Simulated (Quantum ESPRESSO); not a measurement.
# IrRu (P-6m2) in Quantum ESPRESSO: a series of runs

One crystal, IrRu, is run at these levels: PBE; tasks: phonons.

Program: Quantum ESPRESSO 7.5. These are calculated values, not measurements. Logs are shortened: lines on timing, memory, paths and dates and some standing lists are left out, and cuts for length are marked.

**1. The crystal as given**

The structure is hexagonal, space group P-6m2 (No. 187). The conventional cell has a = 2.725 Å, b = 2.725 Å, c = 4.331 Å, α = 90.00°, β = 90.00°, γ = 120.00°. Around Ir (site symmetry -6m2) lie 6 Ru at 2.68 Å and 6 Ir at 2.72 Å. Around Ru (site symmetry -6m2) lie 6 Ir at 2.68 Å and 6 Ru at 2.72 Å.

The cell comes from a database or a generator and needn't be the stable form of this composition.

**2. Phonons, PBE**

pw.in reads:

```
&CONTROL
  calculation = 'scf'
  prefix = 'pwscf'
  outdir = './tmp'
  pseudo_dir = './pseudo'
  tprnfor = .true.
  tstress = .true.
  disk_io = 'low'
/
&SYSTEM
  ibrav = 0
  celldm(1) = 8
  nat = 2
  ntyp = 2
  ecutwfc = 45
  ecutrho = 360
  nbnd = 23
  occupations = 'smearing'
  smearing = 'mv'
  degauss = 0.01469973
/
&ELECTRONS
  conv_thr = 4d-10
  electron_maxstep = 120
  mixing_beta = 0.5
/
ATOMIC_SPECIES
Ir   192.2170 ir_pbe_v1.2.uspp.F.UPF
Ru   101.0700 ru_pbe_v1.2.uspp.F.UPF
CELL_PARAMETERS alat
  0.6436669578396   0.0000000000000   0.0000000000000
 -0.3218334789198   0.5574319370663   0.0000000000000
  0.0000000000000   0.0000000000000   1.0229790596070
ATOMIC_POSITIONS crystal
Ir     0.0000000000    0.0000000000    0.5000000000
Ru     0.6666666667    0.3333333333    0.0000000000
K_POINTS automatic
9 9 5 0 0 0
```

relax.in reads:

```
&CONTROL
  calculation = 'vc-relax'
  prefix = 'pwscf'
  outdir = './tmp'
  pseudo_dir = './pseudo'
  tprnfor = .true.
  tstress = .true.
  disk_io = 'low'
  nstep = 40
  forc_conv_thr = 0.0001
  etot_conv_thr = 1d-06
/
&SYSTEM
  ibrav = 0
  celldm(1) = 8
  nat = 2
  ntyp = 2
  ecutwfc = 45
  ecutrho = 360
  nbnd = 23
  occupations = 'smearing'
  smearing = 'mv'
  degauss = 0.01469973
/
&ELECTRONS
  conv_thr = 4d-10
  electron_maxstep = 120
  mixing_beta = 0.5
/
&IONS
  ion_dynamics = 'bfgs'
/
&CELL
  cell_dynamics = 'bfgs'
  press = 0
  press_conv_thr = 0.2
/
ATOMIC_SPECIES
Ir   192.2170 ir_pbe_v1.2.uspp.F.UPF
Ru   101.0700 ru_pbe_v1.2.uspp.F.UPF
CELL_PARAMETERS alat
  0.6436669578396   0.0000000000000   0.0000000000000
 -0.3218334789198   0.5574319370663   0.0000000000000
  0.0000000000000   0.0000000000000   1.0229790596070
ATOMIC_POSITIONS crystal
Ir     0.0000000000    0.0000000000    0.5000000000
Ru     0.6666666667    0.3333333333    0.0000000000
K_POINTS automatic
9 9 5 0 0 0
```

scf2.in reads:

```
&CONTROL
  calculation = 'scf'
  prefix = 'pwscf'
  outdir = './tmp'
  pseudo_dir = './pseudo'
  tprnfor = .true.
  tstress = .true.
  disk_io = 'low'
/
&SYSTEM
  ibrav = 0
  celldm(1) = 8
  nat = 2
  ntyp = 2
  ecutwfc = 45
  ecutrho = 360
  nbnd = 23
  occupations = 'smearing'
  smearing = 'mv'
  degauss = 0.01469973
/
&ELECTRONS
  conv_thr = 1d-13
  electron_maxstep = 120
  mixing_beta = 0.5
  startingpot = 'file'
  startingwfc = 'file'
/
ATOMIC_SPECIES
Ir   192.2170 ir_pbe_v1.2.uspp.F.UPF
Ru   101.0700 ru_pbe_v1.2.uspp.F.UPF
CELL_PARAMETERS alat
  0.6470743977464   0.0000000000000   0.0000000000000
 -0.3235371988732   0.5603828665869   0.0000000000000
  0.0000000000000   0.0000000000000   1.0281345278864
ATOMIC_POSITIONS crystal
Ir     0.0000000000    0.0000000000    0.5000000000
Ru     0.6666666667    0.3333333333    0.0000000000
K_POINTS automatic
9 9 5 0 0 0
```

ph.in reads:

```
phonons of IrRu
&INPUTPH
  prefix = 'pwscf'
  outdir = './tmp'
  tr2_ph = 1d-18
  fildyn = 'dyn'
  niter_ph = 90
  alpha_mix(1) = 0.4
/
0.0000000000 0.0000000000 0.0000000000
```

dynmat.in reads:

```
&INPUT
  fildyn = 'dyn'
  asr = 'crystal'
  filout = 'dynmat.disp'
  fileig = 'dynmat.eig'
/
```

Potentials or basis: GBRV 1.5 PBE.

On the command line:

```console
> OMP_NUM_THREADS=1 pw.x -in pw.in > pw.out
> OMP_NUM_THREADS=1 pw.x -in relax.in > relax.out
> OMP_NUM_THREADS=1 pw.x -in scf2.in > scf2.out
> OMP_NUM_THREADS=1 ph.x -in ph.in > ph.out
> OMP_NUM_THREADS=1 dynmat.x -in dynmat.in > dynmat.out
```

pw.out:

```text
This program is part of the open-source Quantum ESPRESSO suite
     for quantum simulation of materials; please cite
[... 9 lines left out ...]
     --------------------
     sticks:   dense  smooth     PW     G-vecs:    dense   smooth      PW
     Sum         661     313    109                21673     7571    1387

     Using Slab Decomposition

     bravais-lattice index     =            0
     lattice parameter (alat)  =       8.0000  a.u.
     unit-cell volume          =     187.9273 (a.u.)^3
     number of atoms/cell      =            2
     number of atomic types    =            2
     number of electrons       =        31.00
     number of Kohn-Sham states=           23
     kinetic-energy cutoff     =      45.0000  Ry
     charge density cutoff     =     360.0000  Ry
     scf convergence threshold =      4.0E-10
     mixing beta               =       0.5000
     number of iterations used =            8  plain     mixing
     Exchange-correlation= SLA  PW   PBE  PBE
                           (   1   4   3   4   0   0   0)

     celldm(1)=   8.000000  celldm(2)=   0.000000  celldm(3)=   0.000000
     celldm(4)=   0.000000  celldm(5)=   0.000000  celldm(6)=   0.000000

     crystal axes: (cart. coord. in units of alat)
               a(1) = (   0.643667   0.000000   0.000000 )
               a(2) = (  -0.321833   0.557432   0.000000 )
               a(3) = (   0.000000   0.000000   1.022979 )

     reciprocal axes: (cart. coord. in units 2 pi/alat)
               b(1) = (  1.553598  0.896970 -0.000000 )
               b(2) = (  0.000000  1.793941  0.000000 )
               b(3) = (  0.000000 -0.000000  0.977537 )

     PseudoPot. # 1 for Ir read from file:
     ir_pbe_v1.2.uspp.F.UPF
     Pseudo is Ultrasoft + core correction, Zval = 15.0
     Generated by new atomic code, or converted to UPF format
     Using radial grid of  983 points,  7 beta functions with:
                l(1) =   0
                l(2) =   0
                l(3) =   1
                l(4) =   1
                l(5) =   1
                l(6) =   2
                l(7) =   2
     Q(r) pseudized with  8 coefficients,  rinner =    1.400   1.400   1.400
                                                       1.400   1.400

     PseudoPot. # 2 for Ru read from file:
     ru_pbe_v1.2.uspp.F.UPF
     Pseudo is Ultrasoft + core correction, Zval = 16.0
     Generated by new atomic code, or converted to UPF format
     Using radial grid of  967 points,  6 beta functions with:
                l(1) =   0
                l(2) =   0
                l(3) =   1
                l(4) =   1
                l(5) =   2
                l(6) =   2
     Q(r) pseudized with  8 coefficients,  rinner =    1.300   1.300   1.300
                                                       1.300   1.300

     atomic species   valence    mass     pseudopotential
     Ir               15.00   192.21700     Ir( 1.00)
     Ru               16.00   101.07000     Ru( 1.00)

     12 Sym. Ops. (no inversion) found

   Cartesian axes

     site n.     atom                  positions (alat units)
         1        Ir     tau(   1) = (   0.0000000   0.0000000   0.5114895  )
         2        Ru     tau(   2) = (   0.3218335   0.1858106   0.0000000  )

     number of k points=    36  Marzari-Vanderbilt smearing, width (Ry)=  0.0147
                       cart. coord. in units 2pi/alat
        k(    1) = (   0.0000000   0.0000000   0.0000000), wk =   0.0049383
        k(    2) = (   0.0000000   0.0000000   0.1955074), wk =   0.0098765
        k(    3) = (   0.0000000   0.0000000   0.3910148), wk =   0.0098765
        k(    4) = (   0.0000000   0.1993268   0.0000000), wk =   0.0296296
        k(    5) = (   0.0000000   0.1993268   0.1955074), wk =   0.0592593
        k(    6) = (   0.0000000   0.1993268   0.3910148), wk =   0.0592593
[... 28 lines left out ...]
        k(   35) = (   0.5178662   0.8969705   0.1955074), wk =   0.0197531
        k(   36) = (   0.5178662   0.8969705   0.3910148), wk =   0.0197531

     Dense  grid:    21673 G-vectors     FFT dimensions: (  32,  32,  50)

     Smooth grid:     7571 G-vectors     FFT dimensions: (  24,  24,  36)

     Initial potential from superposition of free atoms

     starting charge      29.5000, renormalised to      31.0000

     negative rho (up, down):  4.594E-01 0.000E+00
     Starting wfcs are   25 randomized atomic wfcs

     Self-consistent Calculation

     iteration #  1     ecut=    45.00 Ry     beta= 0.50
     Davidson diagonalization with overlap
     ethr =  1.00E-02,  avg # of iterations =  5.0

     negative rho (up, down):  3.794E-01 0.000E+00

     total energy              =    -374.41107975 Ry
     estimated scf accuracy    <       3.90240686 Ry

     iteration #  2     ecut=    45.00 Ry     beta= 0.50
     Davidson diagonalization with overlap
     ethr =  1.00E-02,  avg # of iterations =  2.6

     negative rho (up, down):  3.934E-01 0.000E+00

     total energy              =    -374.40045250 Ry
     estimated scf accuracy    <      14.07923359 Ry

     iteration #  3     ecut=    45.00 Ry     beta= 0.50
     Davidson diagonalization with overlap
     ethr =  1.00E-02,  avg # of iterations =  2.0

     negative rho (up, down):  3.877E-01 0.000E+00

     total energy              =    -376.01119808 Ry
     estimated scf accuracy    <       0.16334904 Ry

     iteration #  4     ecut=    45.00 Ry     beta= 0.50
     Davidson diagonalization with overlap
     ethr =  5.27E-04,  avg # of iterations =  3.3

     negative rho (up, down):  3.909E-01 0.000E+00

     total energy              =    -376.03346234 Ry
     estimated scf accuracy    <       0.05842112 Ry

     iteration #  5     ecut=    45.00 Ry     beta= 0.50
     Davidson diagonalization with overlap
     ethr =  1.88E-04,  avg # of iterations =  4.3

     negative rho (up, down):  3.908E-01 0.000E+00

     total energy              =    -376.04034387 Ry
     estimated scf accuracy    <       0.00627221 Ry
[... 19 lines left out ...]
     iteration #  8     ecut=    45.00 Ry     beta= 0.50
     Davidson diagonalization with overlap
     ethr =  6.39E-09,  avg # of iterations =  3.9

     negative rho (up, down):  3.908E-01 0.000E+00

     total energy              =    -376.04102625 Ry
     estimated scf accuracy    <       0.00000241 Ry

     iteration #  9     ecut=    45.00 Ry     beta= 0.50
     Davidson diagonalization with overlap
     ethr =  6.39E-09,  avg # of iterations =  1.0

     negative rho (up, down):  3.908E-01 0.000E+00

     total energy              =    -376.04102656 Ry
     estimated scf accuracy    <       0.00000040 Ry

     iteration # 10     ecut=    45.00 Ry     beta= 0.50
     Davidson diagonalization with overlap
     ethr =  1.30E-09,  avg # of iterations =  1.0

     negative rho (up, down):  3.908E-01 0.000E+00

     total energy              =    -376.04102659 Ry
     estimated scf accuracy    <          5.8E-10 Ry

     iteration # 11     ecut=    45.00 Ry     beta= 0.50
     Davidson diagonalization with overlap
     ethr =  1.87E-12,  avg # of iterations =  3.9

     negative rho (up, down):  3.908E-01 0.000E+00

     End of self-consistent calculation

          k = 0.0000 0.0000 0.0000 (   965 PWs)   bands (ev):

   -48.8955 -25.4626 -25.0878 -25.0878 -18.9199 -18.4692 -18.4692  14.3933
    17.3211  20.7960  20.7960  21.2494  22.0307  22.0307  22.2918  22.2918
    24.5867  25.0209  25.0209  33.1469  34.9295  38.4755  40.8844

          k = 0.0000 0.0000 0.1955 (   971 PWs)   bands (ev):

   -48.8957 -25.4528 -25.0877 -25.0877 -18.9381 -18.4696 -18.4696  14.7716
    17.4845  20.6496  20.6496  21.0283  21.6806  21.6806  22.8992  22.8992
    23.2329  25.0158  25.0158  34.8947  35.0933  37.8697  40.5841

          k = 0.0000 0.0000 0.3910 (   972 PWs)   bands (ev):

   -48.8961 -25.4367 -25.0873 -25.0873 -18.9675 -18.4702 -18.4702  15.5506
    17.8538  20.5269  20.5269  20.5338  21.2994  21.2994  21.3567  23.8635
    23.8635  24.7157  24.7157  34.9248  37.7407  38.2082  39.7114

          k = 0.0000 0.1993 0.0000 (   965 PWs)   bands (ev):

   -48.8843 -25.4507 -25.1573 -25.1047 -18.9131 -18.5524 -18.4884  14.8693
    17.6571  20.2846  21.1866  21.5451  21.6866  21.9732  22.0240  22.3696
    22.9469  25.1822  27.4349  33.0786  34.9293  39.2554  41.3967

          k = 0.0000 0.1993 0.1955 (   973 PWs)   bands (ev):

   -48.8845 -25.4422 -25.1575 -25.1044 -18.9287 -18.5520 -18.4889  15.2334
    17.8330  20.2725  20.9842  21.0272  21.1303  21.8953  22.3885  22.8252
    23.0020  25.1191  26.3910  34.8964  35.0989  38.6686  41.1077

          k = 0.0000 0.1993 0.3910 (   973 PWs)   bands (ev):

   -48.8848 -25.4283 -25.1579 -25.1041 -18.9538 -18.5515 -18.4897  16.0056
    18.2061  20.0002  20.4273  20.5926  20.8633  21.5423  21.6974  23.7997
    24.0020  24.7049  25.1554  34.9247  38.2446  38.4745  40.2105

          k = 0.0000 0.3987 0.0000 (   969 PWs)   bands (ev):

   -48.8558 -25.4204 -25.3309 -25.1470 -18.8959 -18.7601 -18.5370  16.0840
    18.2250  19.8161  20.1098  21.3320  21.4689  22.2580  22.2828  22.7624
    23.3078  25.4657  30.2753  32.8704  34.9283  38.5899  40.8485

          k = 0.0000 0.3987 0.1955 (   964 PWs)   bands (ev):

   -48.8560 -25.4155 -25.3318 -25.1467 -18.9053 -18.7575 -18.5377  16.3528
    18.4198  19.6724  20.0396  20.9104  21.4674  22.1035  22.4183  23.2790
    23.2917  25.2926  28.3215  34.9018  35.1293  38.8656  40.6941
[... 139 lines left out ...]
          k = 0.3452 0.7973 0.1955 (   959 PWs)   bands (ev):

   -48.7925 -25.5808 -25.3689 -25.3556 -19.0506 -18.8524 -18.7989  17.9858
    18.7154  19.0792  19.6132  20.6048  21.4467  22.4247  24.2865  24.6232
    25.5745  28.5528  30.7817  33.3811  34.3268  34.9317  36.7934

          k = 0.3452 0.7973 0.3910 (   955 PWs)   bands (ev):

   -48.7925 -25.5841 -25.3695 -25.3598 -19.0447 -18.8446 -18.7981  18.0502
    18.5088  19.2209  19.9696  20.5661  21.3618  22.5841  23.0784  24.9459
    25.5604  29.2009  30.3185  33.0291  34.9310  35.4617  36.0627

          k = 0.5179 0.8970 0.0000 (   954 PWs)   bands (ev):

   -48.7869 -25.4955 -25.4946 -25.3471 -18.9585 -18.9463 -18.8536  18.0253
    19.0170  19.2815  19.7367  20.3750  21.1401  22.6822  24.8030  24.8301
    25.2449  29.1035  30.7277  30.9467  34.9261  37.6120  38.7253

          k = 0.5179 0.8970 0.1955 (   966 PWs)   bands (ev):

   -48.7869 -25.4988 -25.4939 -25.3503 -18.9522 -18.9483 -18.8476  18.3259
    18.9170  19.0983  19.7614  20.3581  21.2175  22.5767  24.3182  24.8650
    24.9660  29.6090  31.2230  31.7734  34.9222  35.9206  36.7582

          k = 0.5179 0.8970 0.3910 (   969 PWs)   bands (ev):

   -48.7868 -25.5041 -25.4926 -25.3556 -18.9515 -18.9419 -18.8379  18.7511
    18.8317  19.0669  19.6635  20.3589  21.3479  22.4288  22.9738  24.8818
    25.1342  31.1086  31.8908  33.3487  33.6298  34.9335  35.3761

     the Fermi energy is    24.4126 ev

!    total energy              =    -376.04102659 Ry
     estimated scf accuracy    <          9.7E-12 Ry
     smearing contrib. (-TS)   =      -0.00103811 Ry
     internal energy E=F+TS    =    -376.03998848 Ry

     The total energy is F=E-TS. E is the sum of the following terms:
     one-electron contribution =     -40.69270727 Ry
     hartree contribution      =      46.38321621 Ry
     xc contribution           =     -76.38252386 Ry
     ewald contribution        =    -305.34797356 Ry

     convergence has been achieved in  11 iterations

     negative rho (up, down):  3.908E-01 0.000E+00

     Forces acting on atoms (cartesian axes, Ry/au):

     atom    1 type  1   force =     0.00000000    0.00000000    0.00000000
     atom    2 type  2   force =     0.00000000    0.00000000    0.00000000

     Total force =     0.000000     Total SCF correction =     0.000000

     Computing stress (Cartesian axis) and pressure

     negative rho (up, down):  3.908E-01 0.000E+00
          total   stress  (Ry/bohr**3)                   (kbar)     P=       53.61
   0.00036089   0.00000000   0.00000000           53.09        0.00        0.00
   0.00000000   0.00036089   0.00000000            0.00       53.09        0.00
   0.00000000   0.00000000   0.00037154            0.00        0.00       54.66

=------------------------------------------------------------------------------=
   JOB DONE.
=------------------------------------------------------------------------------=
```

It took 5.5 min on 1 thread of Arm Neoverse V2, shared host; peak memory 0.14 GiB.

Results:

```
Free energy                            : -5116.3064 eV
Relaxed volume                         : 14.14 Å³/atom
Relaxed cell                           : a = 2.739 Å, b = 2.739 Å, c = 4.353 Å, α = 90.00°, β = 90.00°, γ = 120.00°
Space group after relaxing (to 0.05 Å) : P-6m2 (No. 187)
Pressure after relaxing                : 0.0 GPa
Band gap on the k mesh                 : none (metal or under the smearing width)
Highest phonon frequency at Γ          : 217 cm⁻¹
```

Step by step:
```
step  energy change (eV)  largest force (eV/Å)  pressure (GPa)  volume (Å³)
   1              0.0000                0.0000            5.36        27.85
   2             -0.0033                0.0000           -3.74        28.62
   3             -0.0072                0.0000           -0.12        28.30
   4             -0.0072                0.0000            0.00        28.29
```

Final structure:
```yaml
crystal:
  lattice:
    - [2.73934, 0.00000, 0.00000]
    - [-1.36967, 2.37233, 0.00000]
    - [0.00000, 0.00000, 4.35252]
  atoms:
    - { symbol: Ir, position: [0.00000, 0.00000, 0.50000] }
    - { symbol: Ru, position: [0.66667, 0.33333, 0.00000] }
```

Phonon frequencies in cm⁻¹ (negative: imaginary):
```
              q point          frequencies
(0.000, 0.000, 0.000)  -1 -1 1 163 163 217
```

Optical modes at Γ, degenerate ones joined:
```csv
cm⁻¹,components,symmetry,active in
163,2,E',IR and Raman
216,1,A''2,IR
```

Caveat: the mesh is thin for the phonons of a metal. The run has no spin-orbit coupling, so splittings on Ir are missing.

(Continued in part 2 of 3.)
